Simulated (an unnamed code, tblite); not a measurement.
# Cu(cat)(dadH) (C8H8CuN2O2): spin states and exact exchange

Aim: set other spin states of Cu(cat)(dadH) (C8H8CuN2O2) against its doublet, on many levels of theory.

Program: unnamed code, Gaussian basis. Level of theory: as each input shows. These are calculated values, not measurements.

Levels to be run: quartet, relaxed (GFN1-xTB, GFN2-xTB, PBE0-D4/def2-TZVP, PBE-D4/def2-TZVP, r2SCAN-D4/def2-TZVP, CAM-B3LYP-D4/def2-TZVP, HSE06-D4/def2-TZVP, LC-ωPBE/def2-TZVP, LC-ωPBE(0.10)/def2-SVP, LC-ωPBE(0.15)/def2-SVP, LC-ωPBE(0.20)/def2-SVP, LC-ωPBE(0.30)/def2-SVP, HF/STO-3G, CCSD(T)/def2-SVP, MP2/def2-TZVP, RPA/def2-TZVP); the doublet's energies come from earlier runs.

## Step 1: The structure

The doublet was relaxed beforehand with r2SCAN-D4/def2-SVP.

21 atoms, charge 0, spin multiplicity 2.

Atoms are counted from 1 here; the program's logs count them from 0.

Bond lengths: Cu1–O2 1.955 Å, Cu1–O9 1.955 Å, Cu1–N14 1.975 Å, Cu1–N17 1.975 Å, O2–C3 1.289 Å, C3–C4 1.421 Å, C3–C8 1.470 Å, C4–C5 1.384 Å, C4–H10 1.094 Å, C5–C6 1.423 Å, C5–H11 1.094 Å, C6–C7 1.384 Å, C6–H12 1.094 Å, C7–C8 1.421 Å, C7–H13 1.094 Å, C8–O9 1.289 Å, N14–C15 1.312 Å, N14–H18 1.022 Å and more. Angles: O2–Cu1–O9 85.4°, O2–Cu1–N14 152.3°, O2–Cu1–N17 103.1°, O9–Cu1–N14 103.1°, O9–Cu1–N17 152.3°, N14–Cu1–N17 81.8°, Cu1–O2–C3 110.1°, O2–C3–C4 123.6°, O2–C3–C8 117.3°, C4–C3–C8 119.1°, C3–C4–C5 119.8°, C3–C4–H10 118.2°, C5–C4–H10 122.0°, C4–C5–C6 121.1°, C4–C5–H11 119.8°, C6–C5–H11 119.1°, C5–C6–C7 121.1°, C5–C6–H12 119.1° and more.

No spin-orbit coupling is included.

## Step 2: Relaxing the quartet

in.yaml reads:

```yaml
crystal:
  periodic: [false, false, false]
  atoms:
    - {symbol: Cu, position_ang: [-0.901176, -0.902297, 0.001981]}
    - {symbol: O, position_ang: [1.010293, -0.778773, 0.394113]}
    - {symbol: C, position_ang: [1.422958, 0.428116, 0.206603]}
    - {symbol: C, position_ang: [2.772686, 0.834893, 0.385124]}
    - {symbol: C, position_ang: [3.123454, 2.159229, 0.186263]}
    - {symbol: C, position_ang: [2.154327, 3.125979, -0.201113]}
    - {symbol: C, position_ang: [0.829987, 2.772836, -0.395684]}
    - {symbol: C, position_ang: [0.425565, 1.423003, -0.212743]}
    - {symbol: O, position_ang: [-0.781223, 1.008180, -0.396110]}
    - {symbol: H, position_ang: [3.504717, 0.080786, 0.687367]}
    - {symbol: H, position_ang: [4.160976, 2.474202, 0.333586]}
    - {symbol: H, position_ang: [2.467401, 4.163602, -0.351761]}
    - {symbol: H, position_ang: [0.074080, 3.503073, -0.697788]}
    - {symbol: N, position_ang: [-2.786256, -1.127967, 0.545314]}
    - {symbol: C, position_ang: [-3.271558, -2.301414, 0.216084]}
    - {symbol: C, position_ang: [-2.297375, -3.275471, -0.199431]}
    - {symbol: N, position_ang: [-1.125800, -2.789471, -0.534208]}
    - {symbol: H, position_ang: [-3.493736, -0.413017, 0.725390]}
    - {symbol: H, position_ang: [-4.343198, -2.541511, 0.247301]}
    - {symbol: H, position_ang: [-2.535843, -4.347583, -0.226071]}
    - {symbol: H, position_ang: [-0.410270, -3.496405, -0.714229]}
basis:
  gaussian: {orbitals: def2-SVP}
magnetization: {spin_polarized: true, initial_magnetization: 3}
hamiltonian: {xc: r2scan, dispersion: d4}
scf: {lower_state_search: "off"}
output: {orbitals: {seedname: orbitals}}
relax: {f_tol: 0.03, max_steps: 70}
```

Launch:

```sh
$ dft run in.yaml --threads 2 --pin off --events-out ev --progress --plain --max-ram 32768MiB --backend cuda --devices 0, --max-vram 18GiB
```

The log of the run:

```text
Functional definition: r2SCAN
  name "r2SCAN"
  cite "Furness, Kaplan, Ning, Perdew & Sun, J. Phys. Chem. Lett. 11, 8208 (2020) doi:10.1021/acs.jpclett.0c02405"
  cite "Furness, Kaplan, Ning, Perdew & Sun, J. Phys. Chem. Lett. 11, 9248 (2020) doi:10.1021/acs.jpclett.0c03077"
  parent r2scan
  parameter k0 = 0.174
  parameter k1 = 0.065
  parameter a1 = 4.9479
  exchange = r2scan_x(k0 = k0, k1 = k1, a1 = a1)
  correlation = r2scan_c
these checks for a lower state are left out or cut short: stability, starts, cluster_reference, orbital_swaps, neighbouring_geometries, increment
2742 factors; their error is unknown
mean field evaluation 1: about -60098.1804 eV, gradient 6.0e1 eV
mean field evaluation 2: about -60064.9282 eV, gradient 1.1e2 eV
mean field evaluation 4: about -60113.3116 eV, gradient 1.7e1 eV
mean field evaluation 8: about -60114.9026 eV, gradient 1.0e0 eV
mean field evaluation 16: about -60114.7489 eV, gradient 1.8e-2 eV
mean field evaluation 32: about -60114.7489 eV, gradient 8.4e-6 eV
mean field -60114.74891492 eV, -2209.1762753831 hartree, gradient 8.4e-6 eV, S^2 3.761819; 0 other end points of the search recorded, 0 dependent functions left out
the calculation of the forces begins
reference -60114.74894957 eV, -2209.1762766562 hartree; 59, 56 occupied and 180, 183 virtual orbitals, 2742 factors
relax step   1: F+E_penalty+E_count = -60114.93850205 eV  Δ(F+E_penalty+E_count) = +0.000e0 eV  max|allowed force component| = 1.874e0 eV/Å  Δτ_max = 0.0000 Å  (27 SCF iters, accepted)
these checks for a lower state are left out or cut short: stability, starts, cluster_reference, orbital_swaps, neighbouring_geometries, increment
2742 factors; their error is unknown
mean field -60115.01177991 eV, -2209.1859354932 hartree, gradient 3.2e-6 eV, S^2 3.762598; 0 other end points of the search recorded, 0 dependent functions left out
the calculation of the forces begins
reference -60115.01181440 eV, -2209.1859367607 hartree; 59, 56 occupied and 180, 183 virtual orbitals, 2742 factors
relax step   2: F+E_penalty+E_count = -60115.20099460 eV  Δ(F+E_penalty+E_count) = -2.625e-1 eV  max|allowed force component| = 6.497e-1 eV/Å  Δτ_max = 0.1947 Å  (31 SCF iters, accepted)
these checks for a lower state are left out or cut short: stability, starts, cluster_reference, orbital_swaps, neighbouring_geometries, increment
2742 factors; their error is unknown
mean field -60115.08513265 eV, -2209.1886311566 hartree, gradient 1.6e-6 eV, S^2 3.762727; 0 other end points of the search recorded, 0 dependent functions left out
the calculation of the forces begins
reference -60115.08516692 eV, -2209.1886324162 hartree; 59, 56 occupied and 180, 183 virtual orbitals, 2742 factors
relax step   3: F+E_penalty+E_count = -60115.27443494 eV  Δ(F+E_penalty+E_count) = -7.344e-2 eV  max|allowed force component| = 4.431e-1 eV/Å  Δτ_max = 0.0818 Å  (27 SCF iters, accepted)
these checks for a lower state are left out or cut short: stability, starts, cluster_reference, orbital_swaps, neighbouring_geometries, increment
2742 factors; their error is unknown
mean field -60115.14539298 eV, -2209.1908456829 hartree, gradient 2.2e-6 eV, S^2 3.762674; 0 other end points of the search recorded, 0 dependent functions left out
the calculation of the forces begins
reference -60115.14542689 eV, -2209.1908469290 hartree; 59, 56 occupied and 180, 183 virtual orbitals, 2742 factors
relax step   4: F+E_penalty+E_count = -60115.33491132 eV  Δ(F+E_penalty+E_count) = -6.048e-2 eV  max|allowed force component| = 2.029e-1 eV/Å  Δτ_max = 0.2000 Å  (28 SCF iters, accepted)
these checks for a lower state are left out or cut short: stability, starts, cluster_reference, orbital_swaps, neighbouring_geometries, increment
2742 factors; their error is unknown
mean field evaluation 64: about -60115.1652 eV, gradient 2.2e-6 eV
mean field -60115.16517765 eV, -2209.1915727563 hartree, gradient 1.7e-6 eV, S^2 3.762647; 0 other end points of the search recorded, 0 dependent functions left out
the calculation of the forces begins
reference -60115.16521133 eV, -2209.1915739940 hartree; 59, 56 occupied and 180, 183 virtual orbitals, 2742 factors
relax step   5: F+E_penalty+E_count = -60115.35507085 eV  Δ(F+E_penalty+E_count) = -2.016e-2 eV  max|allowed force component| = 2.490e-1 eV/Å  Δτ_max = 0.1380 Å  (27 SCF iters, accepted)
these checks for a lower state are left out or cut short: stability, starts, cluster_reference, orbital_swaps, neighbouring_geometries, increment
2742 factors; their error is unknown
mean field -60115.18060866 eV, -2209.1921398353 hartree, gradient 2.0e-6 eV, S^2 3.762722; 0 other end points of the search recorded, 0 dependent functions left out
the calculation of the forces begins
reference -60115.18064226 eV, -2209.1921410700 hartree; 59, 56 occupied and 180, 183 virtual orbitals, 2742 factors
relax step   6: F+E_penalty+E_count = -60115.37017335 eV  Δ(F+E_penalty+E_count) = -1.510e-2 eV  max|allowed force component| = 2.091e-1 eV/Å  Δτ_max = 0.1984 Å  (27 SCF iters, accepted)
these checks for a lower state are left out or cut short: stability, starts, cluster_reference, orbital_swaps, neighbouring_geometries, increment
2742 factors; their error is unknown
mean field -60115.18704436 eV, -2209.1923763429 hartree, gradient 3.3e-6 eV, S^2 3.762763; 0 other end points of the search recorded, 0 dependent functions left out
the calculation of the forces begins
reference -60115.18707797 eV, -2209.1923775782 hartree; 59, 56 occupied and 180, 183 virtual orbitals, 2742 factors
relax step   7: F+E_penalty+E_count = -60115.37665001 eV  Δ(F+E_penalty+E_count) = -6.477e-3 eV  max|allowed force component| = 1.241e-1 eV/Å  Δτ_max = 0.0557 Å  (25 SCF iters, accepted)
these checks for a lower state are left out or cut short: stability, starts, cluster_reference, orbital_swaps, neighbouring_geometries, increment
2742 factors; their error is unknown
mean field -60115.18994512 eV, -2209.1924829437 hartree, gradient 3.2e-6 eV, S^2 3.762746; 0 other end points of the search recorded, 0 dependent functions left out
the calculation of the forces begins
reference -60115.18997876 eV, -2209.1924841800 hartree; 59, 56 occupied and 180, 183 virtual orbitals, 2742 factors
relax step   8: F+E_penalty+E_count = -60115.37957439 eV  Δ(F+E_penalty+E_count) = -2.924e-3 eV  max|allowed force component| = 2.548e-2 eV/Å  Δτ_max = 0.0648 Å  (25 SCF iters, accepted)
these checks for a lower state are left out or cut short: stability, starts, cluster_reference, orbital_swaps, neighbouring_geometries, increment
2742 factors; their error is unknown
mean field evaluation 96: about -60115.1902 eV, gradient 1.6e-6 eV
mean field -60115.19024998 eV, -2209.1924941473 hartree, gradient 3.0e-6 eV, S^2 3.762729; 0 other end points of the search recorded, 0 dependent functions left out
the calculation of the forces begins
reference -60115.19028363 eV, -2209.1924953838 hartree; 59, 56 occupied and 180, 183 virtual orbitals, 2742 factors
relax step   9: F+E_penalty+E_count = -60115.37989795 eV  Δ(F+E_penalty+E_count) = -3.236e-4 eV  max|allowed force component| = 5.208e-2 eV/Å  Δτ_max = 0.0435 Å  (25 SCF iters, accepted)
these checks for a lower state are left out or cut short: stability, starts, cluster_reference, orbital_swaps, neighbouring_geometries, increment
2742 factors; their error is unknown
mean field -60115.19037066 eV, -2209.1924985823 hartree, gradient 3.5e-6 eV, S^2 3.762728; 0 other end points of the search recorded, 0 dependent functions left out
the calculation of the forces begins
reference -60115.19040431 eV, -2209.1924998187 hartree; 59, 56 occupied and 180, 183 virtual orbitals, 2742 factors
relax step  10: F+E_penalty+E_count = -60115.38003316 eV  Δ(F+E_penalty+E_count) = -1.352e-4 eV  max|allowed force component| = 1.669e-2 eV/Å  Δτ_max = 0.0128 Å  (26 SCF iters, accepted)
Total energy: -60115.38006680 eV, -2209.1994697870 hartree
Atom 0 at    -0.919951    -0.921248     0.002643 Å, force    -0.001759    -0.001628     0.000538 eV/Å
Atom 1 at     1.049005    -0.814403     0.042621 Å, force     0.000200     0.002613     0.004688 eV/Å
Atom 2 at     1.445892     0.405029     0.021791 Å, force    -0.003252    -0.000994    -0.016687 eV/Å
Atom 3 at     2.815146     0.793528     0.040218 Å, force     0.001945    -0.004779    -0.000723 eV/Å
Atom 4 at     3.140711     2.135378     0.014421 Å, force     0.002112     0.004472     0.006712 eV/Å
Atom 5 at     2.130906     3.143638    -0.029894 Å, force     0.004515     0.001730    -0.005727 eV/Å
Atom 6 at     0.789447     2.816122    -0.050737 Å, force    -0.004829     0.001880     0.000381 eV/Å
Atom 7 at     0.402930     1.446386    -0.027148 Å, force    -0.000950    -0.003213     0.016551 eV/Å
Atom 8 at    -0.815999     1.047735    -0.043214 Å, force     0.002640     0.000196    -0.004938 eV/Å
Atom 9 at     3.576981     0.010105     0.073886 Å, force    -0.002180     0.002302     0.002501 eV/Å
Atom 10 at     4.191585     2.439349     0.029402 Å, force    -0.000922     0.000361    -0.002571 eV/Å
Atom 11 at     2.433355     4.194881    -0.048597 Å, force     0.000428    -0.000539     0.001968 eV/Å
Atom 12 at     0.004859     3.576757    -0.084321 Å, force     0.002220    -0.002118    -0.002384 eV/Å
Atom 13 at    -2.859519    -1.041128    -0.040256 Å, force    -0.009957     0.007197    -0.000736 eV/Å
Atom 14 at    -3.294941    -2.300421    -0.016951 Å, force     0.003797    -0.005452     0.000704 eV/Å
Atom 15 at    -2.295707    -3.298107     0.033122 Å, force    -0.005848     0.004429    -0.000407 eV/Å
Atom 16 at    -1.036982    -2.860835     0.051694 Å, force     0.006855    -0.009538     0.000257 eV/Å
Atom 17 at    -3.555284    -0.300678    -0.077424 Å, force     0.006635    -0.001913     0.002464 eV/Å
Atom 18 at    -4.362816    -2.550397    -0.034493 Å, force    -0.001454     0.000845    -0.003291 eV/Å
Atom 19 at    -2.544140    -4.366262     0.054445 Å, force     0.000903    -0.001827     0.003232 eV/Å
Atom 20 at    -0.295469    -3.555437     0.088781 Å, force    -0.001100     0.005978    -0.002528 eV/Å
Dipole moment:    -0.070584    -0.070684     0.000179 e Å
Checks for a lower state left out: stability, starts, cluster_reference, orbital_swaps, neighbouring_geometries, increment
```

Run time: 71 s. Hardware: 1 × H100 (card shared with other runs) with 2 threads of AMD EPYC 7R13, shared host; peak host memory 0.95 GiB.

Relaxation path:

| step | energy from step 1 (eV) | largest force component (eV/Å) |
| --- | --- | --- |
| 1 | 0.0000 | 1.8736 |
| 2 | -0.2625 | 0.6497 |
| 3 | -0.3359 | 0.4431 |
| 4 | -0.3964 | 0.2029 |
| 5 | -0.4166 | 0.2490 |
| 6 | -0.4317 | 0.2091 |
| 7 | -0.4381 | 0.1241 |
| 8 | -0.4411 | 0.0255 |
| 9 | -0.4414 | 0.0521 |
| 10 | -0.4415 | 0.0167 |

The force was under the threshold of 0.03 eV/Å already at step 8, but the program went on to step 10.

Close pairs (by a distance rule), those that changed most:

| bond | before (Å) | after (Å) | change (Å) |
| --- | --- | --- | --- |
| Cu1–N14 | 1.975 | 1.944 | -0.031 |
| Cu1–N17 | 1.975 | 1.944 | -0.031 |
| C15–C16 | 1.439 | 1.413 | -0.026 |
| C16–N17 | 1.312 | 1.333 | +0.021 |
| N14–C15 | 1.312 | 1.333 | +0.021 |
| Cu1–O2 | 1.955 | 1.972 | +0.017 |
| Cu1–O9 | 1.955 | 1.972 | +0.017 |
| C8–O9 | 1.289 | 1.283 | -0.007 |

## Step 3: Quartet, first pass, PBE0-D4/def2-SVP

start.molden holds the orbitals of an earlier run on this state, given as this run's starting guess.

in.yaml reads:

```yaml
crystal:
  periodic: [false, false, false]
  atoms:
    - {symbol: Cu, position_ang: [-0.919951, -0.921248, 0.002643]}
    - {symbol: O, position_ang: [1.049005, -0.814403, 0.042621]}
    - {symbol: C, position_ang: [1.445892, 0.405029, 0.021791]}
    - {symbol: C, position_ang: [2.815146, 0.793528, 0.040218]}
    - {symbol: C, position_ang: [3.140711, 2.135378, 0.014421]}
    - {symbol: C, position_ang: [2.130906, 3.143638, -0.029894]}
    - {symbol: C, position_ang: [0.789447, 2.816122, -0.050737]}
    - {symbol: C, position_ang: [0.402930, 1.446386, -0.027148]}
    - {symbol: O, position_ang: [-0.815999, 1.047735, -0.043214]}
    - {symbol: H, position_ang: [3.576981, 0.010105, 0.073886]}
    - {symbol: H, position_ang: [4.191585, 2.439349, 0.029402]}
    - {symbol: H, position_ang: [2.433355, 4.194881, -0.048597]}
    - {symbol: H, position_ang: [0.004859, 3.576757, -0.084321]}
    - {symbol: N, position_ang: [-2.859519, -1.041128, -0.040256]}
    - {symbol: C, position_ang: [-3.294941, -2.300421, -0.016951]}
    - {symbol: C, position_ang: [-2.295707, -3.298107, 0.033122]}
    - {symbol: N, position_ang: [-1.036982, -2.860835, 0.051694]}
    - {symbol: H, position_ang: [-3.555284, -0.300678, -0.077424]}
    - {symbol: H, position_ang: [-4.362816, -2.550397, -0.034493]}
    - {symbol: H, position_ang: [-2.544140, -4.366262, 0.054445]}
    - {symbol: H, position_ang: [-0.295469, -3.555437, 0.088781]}
basis:
  gaussian: {orbitals: def2-SVP, initial_orbitals: start.molden}
magnetization: {spin_polarized: true, initial_magnetization: 3}
hamiltonian: {xc: pbe0, dispersion: d4}
output: {orbitals: {seedname: orbitals}}
```

Launched as before.

The log of the run (excerpt; [...] marks lines left out):

```text
Functional definition: PBE0
  name "PBE0"
  cite "Adamo & Barone, J. Chem. Phys. 110, 6158 (1999) doi:10.1063/1.478522"
  cite "Perdew, Burke & Ernzerhof, Phys. Rev. Lett. 77, 3865 (1996) doi:10.1103/PhysRevLett.77.3865"
  parent pbe
[...]
2470 factors; integrals over basis functions are off by at most 1.5e-3 eV
[...]
mean field -60099.41671008 eV, -2208.6128272476 hartree, gradient 4.8e-5 eV, S^2 3.770355; 1 other end points of the search recorded, 0 dependent functions left out
reference -60099.41676413 eV, -2208.6128292340 hartree; 59, 56 occupied and 180, 183 virtual orbitals, 2470 factors
Total energy: -60100.01971661 eV, -2208.6349873289 hartree
```

It took 12 s on 1 × H100 (card shared with other runs) with 2 threads of AMD EPYC 7R13, shared host; peak host memory 0.94 GiB.

Report: HOMO -4.67 eV, LUMO -3.36 eV (over both spins); ⟨S²⟩ 3.770 (pure: 3.75).

## Step 4: Quartet, GFN1-xTB

Tight binding, by tblite at 300 K electronic temperature and without a spin-polarisation term:

```python
tblite.interface.Calculator('GFN1-xTB', numbers, positions, charge=0, uhf=3).singlepoint()
```

Energy -1127.9032 eV.

## Step 5: Quartet, GFN2-xTB

Tight binding, by tblite at 300 K electronic temperature and without a spin-polarisation term:

```python
tblite.interface.Calculator('GFN2-xTB', numbers, positions, charge=0, uhf=3).singlepoint()
```

Energy -1061.6749 eV.

## Step 6: Quartet, PBE0-D4/def2-TZVP

Changes to in.yaml since step 3:

```diff
@@ -25,5 +25,6 @@
 basis:
-  gaussian: {orbitals: def2-SVP, initial_orbitals: start.molden}
+  gaussian: {orbitals: def2-TZVP, fitting: {mean_field: def2-universal-jkfit}, initial_orbitals: start.molden}
 magnetization: {spin_polarized: true, initial_magnetization: 3}
 hamiltonian: {xc: pbe0, dispersion: d4}
+scf: {omitted_lower_state_checks: [starts]}
 output: {orbitals: {seedname: orbitals}}
```

Launched as before.

The log of the run (excerpt; [...] marks lines left out):

```text
Functional definition: PBE0
  name "PBE0"
  cite "Adamo & Barone, J. Chem. Phys. 110, 6158 (1999) doi:10.1063/1.478522"
  cite "Perdew, Burke & Ernzerhof, Phys. Rev. Lett. 77, 3865 (1996) doi:10.1103/PhysRevLett.77.3865"
  parent pbe
[...]
1316 factors; integrals over basis functions are off by at most 8.7e-1 eV
[...]
mean field -60122.84090179 eV, -2209.4736504155 hartree, gradient 2.6e-5 eV, S^2 3.771216; 0 other end points of the search recorded, 0 dependent functions left out
reference -60122.84095353 eV, -2209.4736523168 hartree; 59, 56 occupied and 406, 409 virtual orbitals, 1316 factors
Total energy: -60123.44390601 eV, -2209.4958104117 hartree
Checks for a lower state left out: starts
```

Run time: 9.5 s. Hardware: 1 × H100 (card shared with other runs) with 2 threads of AMD EPYC 7R13, shared host; peak host memory 1 GiB.

Report: HOMO -4.81 eV, LUMO -3.45 eV (over both spins); ⟨S²⟩ 3.771 (pure: 3.75).

## Step 7: Quartet, PBE-D4/def2-TZVP

Changes to in.yaml since step 6:

```diff
@@ -27,3 +27,3 @@
 magnetization: {spin_polarized: true, initial_magnetization: 3}
-hamiltonian: {xc: pbe0, dispersion: d4}
+hamiltonian: {xc: pbe, dispersion: d4}
 scf: {omitted_lower_state_checks: [starts]}
```

Launched as before.

The log of the run:

```text
Functional definition: PBE
  name "PBE"
  cite "Perdew, Burke & Ernzerhof, Phys. Rev. Lett. 77, 3865 (1996) doi:10.1103/PhysRevLett.77.3865"
  parent pbe
  parameter kappa = 0.804
  parameter beta = 0.06672455060314922
  exchange = pbe_x(kappa = kappa, mu = beta*pi^2/3)
  correlation = pbe_c(beta = beta)
these checks for a lower state are left out or cut short: starts
1316 factors; integrals over basis functions are off by at most 8.7e-1 eV
mean field evaluation 1: about -60122.0789 eV, gradient 1.2e1 eV
mean field evaluation 2: about -60122.5559 eV, gradient 6.1e-1 eV
mean field evaluation 4: about -60122.5600 eV, gradient 1.5e-1 eV
mean field evaluation 8: about -60122.5601 eV, gradient 2.3e-5 eV
mean field -60122.56005951 eV, -2209.4633296520 hartree, gradient 2.3e-5 eV, S^2 3.755922; 0 other end points of the search recorded, 0 dependent functions left out
reference -60122.56012885 eV, -2209.4633322001 hartree; 59, 56 occupied and 406, 409 virtual orbitals, 1316 factors
Total energy: -60123.26789397 eV, -2209.4893420887 hartree
Checks for a lower state left out: starts
```

Wall time 10 s (1 × H100 (card shared with other runs) with 2 threads of AMD EPYC 7R13, shared host); peak host memory 1 GiB.

HOMO -3.73 eV, LUMO -4.29 eV (over both spins; with the spin held, an empty level of the minority spin lies below the top filled one); ⟨S²⟩ 3.756 (pure: 3.75).

## Step 8: Quartet, r2SCAN-D4/def2-TZVP

Changes to in.yaml since step 7:

```diff
@@ -27,3 +27,3 @@
 magnetization: {spin_polarized: true, initial_magnetization: 3}
-hamiltonian: {xc: pbe, dispersion: d4}
+hamiltonian: {xc: r2scan, dispersion: d4}
 scf: {omitted_lower_state_checks: [starts]}
```

Launched as before.

The log of the run:

```text
Functional definition: r2SCAN
  name "r2SCAN"
  cite "Furness, Kaplan, Ning, Perdew & Sun, J. Phys. Chem. Lett. 11, 8208 (2020) doi:10.1021/acs.jpclett.0c02405"
  cite "Furness, Kaplan, Ning, Perdew & Sun, J. Phys. Chem. Lett. 11, 9248 (2020) doi:10.1021/acs.jpclett.0c03077"
  parent r2scan
  parameter k0 = 0.174
  parameter k1 = 0.065
  parameter a1 = 4.9479
  exchange = r2scan_x(k0 = k0, k1 = k1, a1 = a1)
  correlation = r2scan_c
these checks for a lower state are left out or cut short: starts
1316 factors; integrals over basis functions are off by at most 8.7e-1 eV
mean field evaluation 1: about -60138.9074 eV, gradient 6.1e0 eV
mean field evaluation 2: about -60139.0736 eV, gradient 2.3e-1 eV
mean field evaluation 4: about -60139.0915 eV, gradient 8.9e-3 eV
mean field -60139.09148867 eV, -2210.0708484682 hartree, gradient 3.8e-5 eV, S^2 3.764926; 0 other end points of the search recorded, 0 dependent functions left out
reference -60139.09151425 eV, -2210.0708494085 hartree; 59, 56 occupied and 406, 409 virtual orbitals, 1316 factors
Total energy: -60139.28117676 eV, -2210.0778193769 hartree
Checks for a lower state left out: starts
```

Run time: 8 s. Hardware: 1 × H100 (card shared with other runs) with 2 threads of AMD EPYC 7R13, shared host; peak host memory 1.2 GiB.

Report: HOMO -3.96 eV, LUMO -4.18 eV (over both spins; with the spin held, an empty level of the minority spin lies below the top filled one); ⟨S²⟩ 3.765 (pure: 3.75).

(Continued in part 2 of 2.)
